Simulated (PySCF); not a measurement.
# 1,1,1-trifluoro-2,2,2-trichloroethane (C₂Cl₃F₃): NMR shifts and electronic excitations in gas and solvents

Aim: compute the NMR shifts and electronic excitations of 1,1,1-trifluoro-2,2,2-trichloroethane (C₂Cl₃F₃) (`FC(F)(F)C(Cl)(Cl)Cl`), and see what a dielectric continuum does where one was used.

Programs: PySCF 2.14.0, with density-fitted response routines of our own. Each step states its level of theory. These are calculated values for one molecule, in the gas phase or a continuum, unless marked as measured. Atoms are numbered from 0 throughout.

**Experimental background.**

NIST CCCBDB Release 22 (SRD 101), experimental dipoles reports, for the gas: dipole moment 0.74 D.

The results are compared with them further down.

### 1 The starting structure

8 atoms, charge 0, multiplicity 1; geometry from: GFN2-xTB. The atoms were then displaced at random by about 0.01 Å, so the start is not that level's minimum.

Bonds of the start (Å): F0–C1 1.31, C1–F2 1.33, C1–F3 1.31, C1–C4 1.54, C4–Cl5 1.76, C4–Cl6 1.78, C4–Cl7 1.76.

### 2 Optimising the geometry at PBE0-D3(BJ)/def2-TZVP

Job settings and geometry (Å):

```
{"job": {"xc": "PBE0", "basis": "def2-TZVP", "d3": "d3bj", "grid": 2, "shake": 0.01, "kind": "geom"}, "charge": 0, "multiplicity": 1}
F     -0.809450     1.240250    -0.945810
C     -0.763630     0.199420    -0.153290
F     -1.428350     0.500060     0.962300
F     -1.384440    -0.785810    -0.747600
C      0.703130    -0.193560     0.123860
Cl     1.491870    -0.561410    -1.406670
Cl     1.518960     1.178820     0.921400
Cl     0.727030    -1.596890     1.193340
```

On the command line:

```console
$ OMP_NUM_THREADS=1 python probes_run.py task.json out
```

One launch serves the whole session: the jobs run in the order shown.

Output:

```text
step   0  E = -1755.72549089  max force = 0.016541
step   1  E = -1755.72580140  max force = 0.006283
step   2  E = -1755.72634798  max force = 0.002503
step   3  E = -1755.72661860  max force = 0.001252
step   4  E = -1755.72675908  max force = 0.001251
step   5  E = -1755.72676930  max force = 0.000587
step   6  E = -1755.72677044  max force = 0.000193
optimisation converged
```

It took 3.7 min on 1 thread of Intel Xeon Platinum 8488C, shared host; peak memory 1.2 GiB.

Step by step:

```
step  energy from step 0 (eV)  largest force component (eV/Å)
   0                   0.0000                          0.8506
   1                  -0.0084                          0.3231
   2                  -0.0233                          0.1287
   3                  -0.0307                          0.0644
   4                  -0.0345                          0.0643
   5                  -0.0348                          0.0302
   6                  -0.0348                          0.0099
```

Close pairs (by a distance rule), those that changed most:

```
  bond  before (Å)  after (Å)  change (Å)
C4–Cl6       1.785      1.758      -0.026
 C1–F3       1.307      1.326      +0.018
 F0–C1       1.309      1.326      +0.017
 C1–C4       1.544      1.557      +0.013
 C1–F2       1.333      1.326      -0.007
C4–Cl7       1.765      1.758      -0.006
C4–Cl5       1.761      1.759      -0.002
```

The end geometry stands in the next job.

```
                         at the end point                value
  point group (found at 0.08 Å tolerance)                  C3v
rotational constants (GHz, main isotopes)  1.330, 1.115, 1.115
                        dipole moment (D)                 0.63
```

### 3 NMR shieldings: PBE0/pcSseg-2

Job settings and geometry (Å):

```
{"job": {"kind": "nmr", "xc": "PBE0", "basis": "pcSseg-2"}, "charge": 0, "multiplicity": 1}
F     -0.765555     1.338034    -0.888961
C     -0.751557     0.181736    -0.240487
F     -1.547649     0.279341     0.815453
F     -1.229662    -0.757972    -1.043888
C      0.697361    -0.171731     0.205737
Cl     1.707690    -0.293739    -1.228448
Cl     1.282384     1.106629     1.262059
Cl     0.658099    -1.706720     1.062045
```

With the program's defaults for keys left out, this is: GIAO PBE0/pcSseg-2 NMR shielding, non-relativistic, gas phase.

Output:

```text
coarse grid: 10304 points
cycle   1  E = -1755.5211072387  dE =  1.451e+00  |g| = 1.065e+00  |ddm| = 2.191e+00
cycle   2  E = -1755.0540884873  dE =  4.670e-01  |g| = 1.980e+00  |ddm| = 1.462e+00
cycle   3  E = -1755.7236745763  dE = -6.696e-01  |g| = 1.418e-01  |ddm| = 1.031e+00
cycle   4  E = -1755.7255459852  dE = -1.871e-03  |g| = 9.591e-02  |ddm| = 1.497e-01
cycle   5  E = -1755.7275035320  dE = -1.958e-03  |g| = 1.104e-02  |ddm| = 6.724e-02
cycle   6  E = -1755.7275241020  dE = -2.057e-05  |g| = 2.464e-03  |ddm| = 9.379e-03
cycle   7  E = -1755.7275250099  dE = -9.079e-07  |g| = 3.903e-04  |ddm| = 1.856e-03
final grid: 92472 points
cycle   8  E = -1755.7386214517  dE = -9.906e-05  |g| = 7.143e-03  |ddm| = 3.060e-02
cycle   9  E = -1755.7386168194  dE =  4.632e-06  |g| = 7.376e-03  |ddm| = 7.613e-03
cycle  10  E = -1755.7386253018  dE = -8.482e-06  |g| = 2.733e-03  |ddm| = 5.736e-03
cycle  11  E = -1755.7386266377  dE = -1.336e-06  |g| = 3.905e-04  |ddm| = 1.810e-03
cycle  12  E = -1755.7386266652  dE = -2.754e-08  |g| = 1.192e-04  |ddm| = 2.822e-04
cycle  13  E = -1755.7386266676  dE = -2.362e-09  |g| = 1.962e-05  |ddm| = 7.489e-05
cycle  14  E = -1755.7386266677  dE = -7.549e-11  |g| = 5.431e-06  |ddm| = 2.129e-05
converged SCF energy = -1755.7386266677

GIAO shielding tensors (ppm)
atom      isotropic    diamagn.    paramagn.     s11        s22        s33       span
  0 F      266.520     467.145    -200.626    197.642    260.910    341.006    143.363
  1 C       52.730     240.657    -187.926     46.125     56.011     56.055      9.930
  2 F      266.450     467.187    -200.737    197.496    260.807    341.047    143.552
  3 F      266.595     467.130    -200.535    197.783    261.074    340.929    143.146
  4 C       67.772     238.752    -170.980     46.869     78.218     78.229     31.360
  5 Cl     530.230    1145.077    -614.847    203.300    424.663    962.727    759.427
  6 Cl     530.208    1145.104    -614.896    203.350    424.606    962.666    759.316
  7 Cl     530.687    1145.098    -614.411    204.257    425.326    962.478    758.221
```

It took 58 s on 1 thread of Intel Xeon Platinum 8488C, shared host; peak memory 1.3 GiB.

The references, computed at this level on geometries of the same kind, shield at (ppm): 13C TMS 186.0, 19F CFCl3 174.3, 35Cl HCl 946. Their shielding less the atom's gives the shift. The references are single molecules in the gas phase, so shifts against H2O, NH3, PH3, H3PO4 or CFCl3 are not on the usual liquid scales and can be off by tens of ppm. Atoms listed in one row are averaged.

```
        atoms                                  environment  σ (ppm)  δ (ppm)
           C1                                   CF3 carbon     52.7    133.3
           C4  fully substituted sp3 carbon bonded to 3 Cl     67.8    118.3
   F0, F2, F3                      fluorine of a CF3 group    266.5    -92.2
Cl5, Cl6, Cl7                         chlorine bonded to C      530      415
```

The run also stored atomic charges by several schemes (e):

```
        atoms  Mulliken    IAO  Hirshfeld  ESP fit
   F0, F2, F3     -0.21  -0.27      -0.08    -0.08
           C1      0.66   0.82       0.22     0.40
           C4      0.13  -0.04       0.04    -0.69
Cl5, Cl6, Cl7     -0.05   0.01      -0.01     0.17
```

Mayer bond orders: F0–C1 1.06, C1–F2 1.06, C1–F3 1.06, C1–C4 0.90, C4–Cl5 1.07, C4–Cl6 1.07, C4–Cl7 1.07.

### 4 Shielding tensors: KT3/pcSseg-2

Settings changed since step 3:

```diff
@@ -1,2 +1,2 @@
-{"job": {"kind": "nmr", "xc": "PBE0", "basis": "pcSseg-2"}, "charge": 0, "multiplicity": 1}
+{"job": {"kind": "nmr", "xc": "KT3", "basis": "pcSseg-2", "pop": false}, "charge": 0, "multiplicity": 1}
 F     -0.765555     1.338034    -0.888961
```

Level: GIAO KT3/pcSseg-2 NMR shielding, non-relativistic, gas phase.

Output:

```text
coarse grid: 10304 points
cycle   1  E = -1770.2847117219  dE =  1.361e+00  |g| = 1.219e+00  |ddm| = 2.203e+00
cycle   2  E = -1769.3908725374  dE =  8.938e-01  |g| = 2.630e+00  |ddm| = 1.707e+00
cycle   3  E = -1770.5002083799  dE = -1.109e+00  |g| = 2.867e-01  |ddm| = 1.354e+00
cycle   4  E = -1770.5129847406  dE = -1.278e-02  |g| = 1.578e-01  |ddm| = 3.569e-01
cycle   5  E = -1770.5184282699  dE = -5.444e-03  |g| = 3.547e-02  |ddm| = 1.205e-01
cycle   6  E = -1770.5186508025  dE = -2.225e-04  |g| = 4.020e-03  |ddm| = 2.954e-02
cycle   7  E = -1770.5186537320  dE = -2.930e-06  |g| = 9.911e-04  |ddm| = 4.419e-03
final grid: 92472 points
cycle   8  E = -1770.5183862267  dE = -5.625e-04  |g| = 4.736e-02  |ddm| = 1.244e-01
cycle   9  E = -1770.5179088787  dE =  4.773e-04  |g| = 6.725e-02  |ddm| = 5.135e-02
cycle  10  E = -1770.5185556911  dE = -6.468e-04  |g| = 1.854e-02  |ddm| = 3.976e-02
cycle  11  E = -1770.5186229453  dE = -6.725e-05  |g| = 4.942e-03  |ddm| = 1.620e-02
cycle  12  E = -1770.5186278179  dE = -4.873e-06  |g| = 8.286e-04  |ddm| = 3.803e-03
cycle  13  E = -1770.5186279626  dE = -1.447e-07  |g| = 9.564e-05  |ddm| = 7.202e-04
cycle  14  E = -1770.5186279642  dE = -1.623e-09  |g| = 3.229e-05  |ddm| = 8.966e-05
cycle  15  E = -1770.5186279644  dE = -1.805e-10  |g| = 1.676e-05  |ddm| = 3.602e-05
converged SCF energy = -1770.5186279644

GIAO shielding tensors (ppm)
atom      isotropic    diamagn.    paramagn.     s11        s22        s33       span
  0 F      256.363     469.202    -212.839    190.415    245.464    333.210    142.795
  1 C       51.946     242.017    -190.071     42.443     56.678     56.717     14.275
  2 F      256.297     469.249    -212.953    190.274    245.367    333.249    142.975
  3 F      256.436     469.182    -212.746    190.555    245.621    333.133    142.578
  4 C       62.451     240.735    -178.284     40.113     73.614     73.625     33.512
  5 Cl     516.112    1147.161    -631.049    189.492    413.131    945.711    756.219
  6 Cl     516.095    1147.189    -631.095    189.550    413.086    945.648    756.098
  7 Cl     516.539    1147.183    -630.644    190.407    413.766    945.444    755.036
```

Wall time 56 s (1 thread of Intel Xeon Platinum 8488C, shared host); peak memory 1.1 GiB.

This run: δ C1 131.3, C4 120.8, F0 -110.9, Cl5 426 ppm (means over like atoms).

### 5 Shielding tensors: wB97X-D/pcSseg-2

Settings changed since step 4:

```diff
@@ -1,2 +1,2 @@
-{"job": {"kind": "nmr", "xc": "KT3", "basis": "pcSseg-2", "pop": false}, "charge": 0, "multiplicity": 1}
+{"job": {"kind": "nmr", "xc": "wB97X-D", "basis": "pcSseg-2", "pop": false}, "charge": 0, "multiplicity": 1}
 F     -0.765555     1.338034    -0.888961
```

Method: GIAO wB97X-D/pcSseg-2 NMR shielding, non-relativistic, gas phase.

Output:

```text
coarse grid: 10304 points
cycle   1  E = -1756.1026456295  dE =  1.623e+00  |g| = 1.252e+00  |ddm| = 2.127e+00
cycle   2  E = -1755.8355253136  dE =  2.671e-01  |g| = 1.849e+00  |ddm| = 1.546e+00
cycle   3  E = -1756.4134538944  dE = -5.779e-01  |g| = 8.999e-02  |ddm| = 9.082e-01
cycle   4  E = -1756.4144409007  dE = -9.870e-04  |g| = 5.727e-02  |ddm| = 7.969e-02
cycle   5  E = -1756.4151334385  dE = -6.925e-04  |g| = 1.226e-02  |ddm| = 4.627e-02
cycle   6  E = -1756.4151708064  dE = -3.737e-05  |g| = 3.308e-03  |ddm| = 1.124e-02
cycle   7  E = -1756.4151746229  dE = -3.816e-06  |g| = 7.812e-04  |ddm| = 4.635e-03
final grid: 92472 points
cycle   8  E = -1756.4402946954  dE = -2.692e-04  |g| = 1.260e-02  |ddm| = 4.464e-02
cycle   9  E = -1756.4402907773  dE =  3.918e-06  |g| = 1.337e-02  |ddm| = 1.058e-02
cycle  10  E = -1756.4403166600  dE = -2.588e-05  |g| = 1.590e-03  |ddm| = 6.167e-03
cycle  11  E = -1756.4403171180  dE = -4.580e-07  |g| = 5.382e-04  |ddm| = 1.329e-03
cycle  12  E = -1756.4403171770  dE = -5.900e-08  |g| = 1.405e-04  |ddm| = 4.728e-04
cycle  13  E = -1756.4403171812  dE = -4.221e-09  |g| = 4.472e-05  |ddm| = 1.184e-04
cycle  14  E = -1756.4403171817  dE = -5.343e-10  |g| = 7.777e-06  |ddm| = 6.471e-05
converged SCF energy = -1756.4403171817

GIAO shielding tensors (ppm)
atom      isotropic    diamagn.    paramagn.     s11        s22        s33       span
  0 F      269.827     466.841    -197.014    200.288    264.748    344.445    144.157
  1 C       52.400     240.921    -188.520     46.261     55.448     55.493      9.232
  2 F      269.763     466.885    -197.121    200.149    264.649    344.492    144.342
  3 F      269.911     466.829    -196.918    200.436    264.919    344.378    143.942
  4 C       69.534     238.785    -169.250     49.695     79.450     79.457     29.762
  5 Cl     529.040    1145.366    -616.326    197.193    414.895    975.033    777.840
  6 Cl     528.972    1145.392    -616.420    197.089    414.855    974.971    777.883
  7 Cl     529.428    1145.386    -615.959    198.021    415.477    974.785    776.765
```

It took 66 s on 1 thread of Intel Xeon Platinum 8488C, shared host; peak memory 1.4 GiB.

This run: δ C1 133.9, C4 116.8, F0 -84.9, Cl5 412 ppm (means over like atoms).

### 6 Shielding tensors: B97-2/pcSseg-2

Settings changed since step 5:

```diff
@@ -1,2 +1,2 @@
-{"job": {"kind": "nmr", "xc": "wB97X-D", "basis": "pcSseg-2", "pop": false}, "charge": 0, "multiplicity": 1}
+{"job": {"kind": "nmr", "xc": "B97-2", "basis": "pcSseg-2", "pop": false}, "charge": 0, "multiplicity": 1}
 F     -0.765555     1.338034    -0.888961
```

With the program's defaults for keys left out, this is: GIAO B97-2/pcSseg-2 NMR shielding, non-relativistic, gas phase.

Output:

```text
coarse grid: 10304 points
cycle   1  E = -1756.3358615832  dE =  1.435e+00  |g| = 1.105e+00  |ddm| = 2.186e+00
cycle   2  E = -1755.8042997753  dE =  5.316e-01  |g| = 2.096e+00  |ddm| = 1.499e+00
cycle   3  E = -1756.5481987232  dE = -7.439e-01  |g| = 1.597e-01  |ddm| = 1.078e+00
cycle   4  E = -1756.5509929860  dE = -2.794e-03  |g| = 1.018e-01  |ddm| = 1.734e-01
cycle   5  E = -1756.5532275210  dE = -2.235e-03  |g| = 1.274e-02  |ddm| = 7.152e-02
cycle   6  E = -1756.5532558394  dE = -2.832e-05  |g| = 2.143e-03  |ddm| = 1.157e-02
cycle   7  E = -1756.5532564814  dE = -6.420e-07  |g| = 3.181e-04  |ddm| = 1.713e-03
final grid: 92472 points
cycle   8  E = -1756.5396927719  dE = -1.007e-04  |g| = 1.421e-02  |ddm| = 4.275e-02
cycle   9  E = -1756.5396786498  dE =  1.412e-05  |g| = 1.534e-02  |ddm| = 1.185e-02
cycle  10  E = -1756.5397087804  dE = -3.013e-05  |g| = 3.949e-03  |ddm| = 7.845e-03
cycle  11  E = -1756.5397115892  dE = -2.809e-06  |g| = 9.074e-04  |ddm| = 2.956e-03
cycle  12  E = -1756.5397117552  dE = -1.660e-07  |g| = 1.506e-04  |ddm| = 6.905e-04
cycle  13  E = -1756.5397117595  dE = -4.288e-09  |g| = 3.027e-05  |ddm| = 1.194e-04
cycle  14  E = -1756.5397117597  dE = -1.710e-10  |g| = 6.914e-06  |ddm| = 2.155e-05
converged SCF energy = -1756.5397117597

GIAO shielding tensors (ppm)
atom      isotropic    diamagn.    paramagn.     s11        s22        s33       span
  0 F      268.297     467.736    -199.439    200.220    261.543    343.128    142.908
  1 C       53.435     240.986    -187.551     46.636     56.813     56.855     10.219
  2 F      268.232     467.779    -199.547    200.079    261.447    343.170    143.090
  3 F      268.371     467.721    -199.349    200.359    261.703    343.052    142.693
  4 C       67.034     239.019    -171.985     45.727     77.681     77.693     31.966
  5 Cl     532.157    1145.669    -613.512    206.772    424.659    965.039    758.267
  6 Cl     532.137    1145.697    -613.560    206.817    424.613    964.981    758.164
  7 Cl     532.603    1145.691    -613.088    207.711    425.313    964.785    757.074
```

Run time: 51 s. Hardware: 1 thread of Intel Xeon Platinum 8488C, shared host; peak memory 1.4 GiB.

This run: δ C1 131.9, C4 118.3, F0 -92.3, Cl5 409 ppm (means over like atoms).

### 7 Shielding tensors: WP04/pcSseg-2 in chloroform

Settings changed since step 6:

```diff
@@ -1,2 +1,2 @@
-{"job": {"kind": "nmr", "xc": "B97-2", "basis": "pcSseg-2", "pop": false}, "charge": 0, "multiplicity": 1}
+{"job": {"kind": "nmr", "xc": "WP04", "basis": "pcSseg-2", "pop": false, "solvent": "chloroform"}, "charge": 0, "multiplicity": 1}
 F     -0.765555     1.338034    -0.888961
```

Level: GIAO WP04/pcSseg-2 NMR shielding, non-relativistic, IEF-PCM chloroform.

Output:

```text
coarse grid: 10304 points
cycle   1  E = -1775.4684417511  dE =  1.406e+00  |g| = 1.475e+00  |ddm| = 2.217e+00
cycle   2  E = -1774.5727272834  dE =  8.957e-01  |g| = 2.788e+00  |ddm| = 1.790e+00
cycle   3  E = -1775.7740187141  dE = -1.201e+00  |g| = 2.890e-01  |ddm| = 1.338e+00
cycle   4  E = -1775.7864411699  dE = -1.242e-02  |g| = 1.632e-01  |ddm| = 3.138e-01
cycle   5  E = -1775.7921470295  dE = -5.706e-03  |g| = 3.758e-02  |ddm| = 1.135e-01
cycle   6  E = -1775.7923753132  dE = -2.283e-04  |g| = 4.158e-03  |ddm| = 2.498e-02
cycle   7  E = -1775.7923781013  dE = -2.788e-06  |g| = 9.237e-04  |ddm| = 2.971e-03
final grid: 92472 points
cycle   8  E = -1775.7954895609  dE = -1.157e-04  |g| = 5.810e-03  |ddm| = 3.815e-02
cycle   9  E = -1775.7954807740  dE =  8.787e-06  |g| = 8.921e-03  |ddm| = 6.221e-03
cycle  10  E = -1775.7954937580  dE = -1.298e-05  |g| = 1.316e-03  |ddm| = 4.572e-03
cycle  11  E = -1775.7954939622  dE = -2.042e-07  |g| = 7.816e-04  |ddm| = 1.289e-03
cycle  12  E = -1775.7954940922  dE = -1.299e-07  |g| = 7.700e-05  |ddm| = 5.151e-04
cycle  13  E = -1775.7954940932  dE = -1.063e-09  |g| = 2.927e-05  |ddm| = 6.137e-05
cycle  14  E = -1775.7954940934  dE = -1.355e-10  |g| = 8.435e-06  |ddm| = 2.291e-05
converged SCF energy = -1775.7954940934

GIAO shielding tensors (ppm)
atom      isotropic    diamagn.    paramagn.     s11        s22        s33       span
  0 F      263.581     470.604    -207.023    189.755    250.933    350.055    160.300
  1 C       36.354     241.472    -205.118     30.594     39.214     39.254      8.660
  2 F      263.516     470.645    -207.129    189.608    250.837    350.103    160.495
  3 F      263.631     470.583    -206.953    189.867    251.065    349.960    160.093
  4 C       43.955     240.002    -196.047     18.755     56.550     56.561     37.806
  5 Cl     470.865    1149.162    -678.297    116.691    330.805    965.101    848.410
  6 Cl     470.929    1149.193    -678.264    116.835    330.888    965.063    848.228
  7 Cl     471.379    1149.185    -677.805    117.740    331.564    964.834    847.094
```

It took 53 s on 1 thread of Intel Xeon Platinum 8488C, shared host; peak memory 1.4 GiB.

In short: δ C1 138.7, C4 131.1, F0 -84.6, Cl5 454 ppm (means over like atoms).

### 8 NMR shieldings: wB97X-D/pcSseg-2 in chloroform

Settings changed since step 7:

```diff
@@ -1,2 +1,2 @@
-{"job": {"kind": "nmr", "xc": "WP04", "basis": "pcSseg-2", "pop": false, "solvent": "chloroform"}, "charge": 0, "multiplicity": 1}
+{"job": {"kind": "nmr", "xc": "wB97X-D", "basis": "pcSseg-2", "pop": false, "solvent": "chloroform"}, "charge": 0, "multiplicity": 1}
 F     -0.765555     1.338034    -0.888961
```

Level: GIAO wB97X-D/pcSseg-2 NMR shielding, non-relativistic, IEF-PCM chloroform.

Output:

```text
coarse grid: 10304 points
cycle   1  E = -1756.1056846077  dE =  1.620e+00  |g| = 1.244e+00  |ddm| = 2.126e+00
cycle   2  E = -1755.8664435068  dE =  2.392e-01  |g| = 1.801e+00  |ddm| = 1.507e+00
cycle   3  E = -1756.4147365676  dE = -5.483e-01  |g| = 8.165e-02  |ddm| = 8.622e-01
cycle   4  E = -1756.4156639079  dE = -9.273e-04  |g| = 5.003e-02  |ddm| = 7.294e-02
cycle   5  E = -1756.4162017842  dE = -5.379e-04  |g| = 1.188e-02  |ddm| = 4.164e-02
cycle   6  E = -1756.4162379013  dE = -3.612e-05  |g| = 3.445e-03  |ddm| = 1.091e-02
cycle   7  E = -1756.4162418486  dE = -3.947e-06  |g| = 7.739e-04  |ddm| = 4.737e-03
final grid: 92472 points
cycle   8  E = -1756.4413409055  dE = -2.693e-04  |g| = 1.260e-02  |ddm| = 4.460e-02
cycle   9  E = -1756.4413376342  dE =  3.271e-06  |g| = 1.327e-02  |ddm| = 1.050e-02
cycle  10  E = -1756.4413630235  dE = -2.539e-05  |g| = 1.476e-03  |ddm| = 5.863e-03
cycle  11  E = -1756.4413634201  dE = -3.966e-07  |g| = 4.930e-04  |ddm| = 1.178e-03
cycle  12  E = -1756.4413634709  dE = -5.083e-08  |g| = 1.292e-04  |ddm| = 4.363e-04
cycle  13  E = -1756.4413634747  dE = -3.727e-09  |g| = 4.734e-05  |ddm| = 1.124e-04
cycle  14  E = -1756.4413634752  dE = -5.607e-10  |g| = 7.193e-06  |ddm| = 5.573e-05
converged SCF energy = -1756.4413634752

GIAO shielding tensors (ppm)
atom      isotropic    diamagn.    paramagn.     s11        s22        s33       span
  0 F      270.541     466.976    -196.435    200.787    265.761    345.075    144.288
  1 C       52.361     240.859    -188.498     46.518     55.259     55.306      8.787
  2 F      270.469     467.019    -196.549    200.639    265.652    345.117    144.478
  3 F      270.601     466.961    -196.360    200.904    265.905    344.994    144.090
  4 C       69.865     238.822    -168.958     50.049     79.768     79.778     29.729
  5 Cl     528.373    1145.333    -616.960    196.298    413.427    975.395    779.097
  6 Cl     528.358    1145.360    -617.002    196.246    413.487    975.340    779.094
  7 Cl     528.779    1145.354    -616.574    197.132    414.045    975.161    778.029
```

It took 68 s on 1 thread of Intel Xeon Platinum 8488C, shared host; peak memory 1.5 GiB.

Key values: δ C1 134.7, C4 117.2, F0 -83.4, Cl5 429 ppm (means over like atoms).

(Part 1 of 2 ends here.)
